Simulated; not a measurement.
# MoIr: the cost of one run

Method: DFT PBEsol, scalar-relativistic, plane waves, PAW.

**1. The starting structure**

It takes space group P-6m2 (No. 187, hexagonal). The conventional cell has a = 2.792 Å, b = 2.792 Å, c = 4.470 Å, α = 90.00°, β = 90.00°, γ = 120.00°. Mo (site symmetry -6m2) has 6 Ir at 2.76 Å and 6 Mo at 2.79 Å as nearest neighbours. Ir (site symmetry -6m2) is surrounded by 6 Mo at 2.76 Å and 6 Ir at 2.79 Å.

Structure file:

```cif
data_structure
_symmetry_space_group_name_H-M 'P-6m2'
_symmetry_Int_Tables_number 187
_cell_length_a 2.7921
_cell_length_b 2.7921
_cell_length_c 4.4699
_cell_angle_alpha 90.000
_cell_angle_beta 90.000
_cell_angle_gamma 120.000
_cell_volume 30.18
loop_
_atom_site_label
_atom_site_type_symbol
_atom_site_symmetry_multiplicity
_atom_site_Wyckoff_symbol
_atom_site_fract_x
_atom_site_fract_y
_atom_site_fract_z
_atom_site_occupancy
Mo1 Mo 1 a 0.00000 0.00000 0.00000 1
Ir1 Ir 1 d 0.33333 0.66667 0.50000 1
```

The structure comes from the Materials Project (structure only).

**2. A change within the space group**

Against the listed cell: strain xx, yy, zz, yz, xz, xy = -3.2, -3.2, +2.8, +0.0, +0.0, +0.0 %.

Contents of input.yaml:

```yaml
crystal:
  lattice:
    - [2.702428002, 0.0, 0.0]
    - [-1.351214001, 2.3403713016, 0.0]
    - [0.0, 0.0, 4.5946359075]
  atoms:
    - { symbol: Mo, position: [0.0, 0.0, 0.0] }
    - { symbol: Ir, position: [0.33333333, 0.66666667, 0.5] }
basis:
  ecutwfc: 420
kpoints:
  mp_grid: { grid: [18, 18, 10] }
hamiltonian:
  xc: pbesol
scf:
  occupations: { method: gaussian, width: 0.1 }
output:
  forces: true
  stress: true
  eigenvalues: true
  populations: true
```

**Question.** How long does this run take on 1 thread of an Arm CPU, shared host, and how much memory does it need?

About 9.3 s, with a peak of 0.4 GiB.
